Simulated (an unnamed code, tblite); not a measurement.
BiPbO₂F: GFN2-xTB, run from Python

These are simulated results from tblite 0.8.0, not measurements. The cell began as a database structure and was relaxed with r2SCAN+rVV10 in plane waves (unnamed code). It may be hypothetical. All runs are without spin polarisation.

Space group P3m1 (No. 156), trigonal; conventional cell a = 3.955 Å, c = 6.118 Å, 16.57 Å³ an atom. Bi is surrounded by 4 O at 2.15–2.35 Å and 3 F at 2.65 Å; Pb is surrounded by 4 O at 2.38–2.41 Å and 3 F at 2.94 Å; O is surrounded by 3 Bi at 2.35 Å and 1 Pb at 2.38 Å; O is surrounded by 1 Bi at 2.15 Å and 3 Pb at 2.41 Å; F is surrounded by 3 Bi at 2.65 Å and 3 Pb at 2.94 Å.

tblite solves periodic systems at the zone centre alone, so the script builds a cluster of 3×3×2 conventional cells (90 atoms), which folds in a coarse mesh of k points.

run.py reads:

```python
import json
from ase import Atoms
from ase.build import make_supercell
from ase.units import Bohr, GPa, Hartree
from tblite.interface import Calculator

atoms = Atoms(['Bi', 'Pb', 'O', 'O', 'F'],
              cell=[[3.42502389, -1.97750039, 0.02974549], [3.42502389, 1.97750039, 0.02974549], [-0.05313996, 0.0, 6.11733945]],
              scaled_positions=[[0.705010699, 0.705010699, 0.290582961], [0.371678777, 0.371678777, 0.767814458], [0.371678016, 0.371678016, 0.377978898], [0.705010456, 0.705010456, 0.641605483], [0.038345052, 0.038345052, 0.0713182]],
              pbc=True)
cluster = make_supercell(atoms, [[3, -3, 0], [-3, 0, 0], [0, 0, -2]])
calc = Calculator('GFN2-xTB', cluster.numbers, cluster.positions / Bohr, lattice=cluster.cell[:] / Bohr, periodic=cluster.pbc)
calc.set('temperature', 0.02 / Hartree)
calc.set('max-iter', 150)
res = calc.singlepoint()
levels = res.get('orbital-energies') * Hartree
nv = round(res.get('orbital-occupations').sum() / 2)
cells = len(cluster) // len(atoms)
out = {'energy_per_cell': res.get('energy') * Hartree / cells, 'homo': levels[nv - 1], 'lumo': levels[nv],
       'stress': (-res.get('virial') * Hartree / cluster.get_volume() / GPa).tolist(), 'charges': res.get('charges')[:len(atoms)].tolist(), 'electrons': 2 * nv / cells}
json.dump(out, open('results.json', 'w'))
for key, value in out.items():
    print(key, value)
```

Command: `python run.py`.

The log:

```
------------------------------------------------------------
  cycle        total energy    energy error   density error
------------------------------------------------------------
      1     -307.2002463052  -3.0737264E+02   4.8881192E-01
      2     -317.0761609731  -9.8759147E+00   8.1971917E-02
      3     -317.3474489652  -2.7128799E-01   4.3902551E-02
      4     -317.3763666931  -2.8917728E-02   1.7366432E-02
      5     -317.3779581789  -1.5914858E-03   6.4934261E-03
      6     -317.3782452399  -2.8706096E-04   3.1264814E-03
      7     -317.3786042943  -3.5905446E-04   2.0016902E-03
      8     -317.3787963068  -1.9201243E-04   2.5760988E-04
      9     -317.3787960825   2.2423922E-07   2.3372469E-04
     10     -317.3787990349  -2.9523832E-06   1.4945603E-05
     11     -317.3787990372  -2.3536586E-09   1.0752208E-05
------------------------------------------------------------

energy_per_cell -479.79538980847883
homo -12.542058485259874
lumo -9.443676833390098
stress [[2.9316007804000543, -0.0002845230707078863, -0.014071319713092376], [-0.00028452307070789745, 2.931725464047969, -5.621561826448133e-06], [-0.01407131971309257, -5.621561826407801e-06, 4.547194843196928]]
charges [1.0632035501789106, 0.47996359665333, -0.5764030550620387, -0.4692446989602246, -0.4975162734395513]
electrons 28.0
```

The cycle table is in hartree for the whole cluster, and the lines after it are in eV (the energy for one cell). The printed stress is in GPa and positive in compression, and the pressure is its mean diagonal.

GFN2-xTB gives a gap of 3.10 eV. On the same cell, plane-wave PBE (unnamed code, 12×12×4 k points and the special points) gives a gap of 2.14 eV and r2SCAN a gap of 2.55 eV; on shared hosts these took about 39 and 89 core-seconds on the 5-atom cell. Spin-orbit coupling, left out in all these runs, can cut or reorder the gap by tenths of an eV, up to about 1 eV with Pb or Bi. xTB was fitted to molecules, so gaps, charges and pressures of solids can be far off, and the gap also depends on the size of the cluster.

The same script was run on cells scaled at fixed shape and fractional coordinates:

```tsv
volume (Å³/atom)	energy (meV/atom)	pressure (GPa, positive in compression)	gap (eV)
14.59	144.0	21.78	3.52
15.58	44.0	11.11	3.31
16.57	0.0	3.47	3.10
17.57	-2.5	-2.20	2.90
18.56	22.4	-6.59	2.70
```

A Birch-Murnaghan fit puts the minimum at 17.15 Å³/atom, 3.5 % above the given cell, with a bulk modulus of 90.5 GPa at fixed shape.

xTB was fitted mostly to molecules, and a small cluster samples few k points, so gaps, pressures and kinks along a curve can be far from a solid's.

No spin-orbit coupling is included; it can move band edges with weight on the heavy atoms by tenths of an eV.
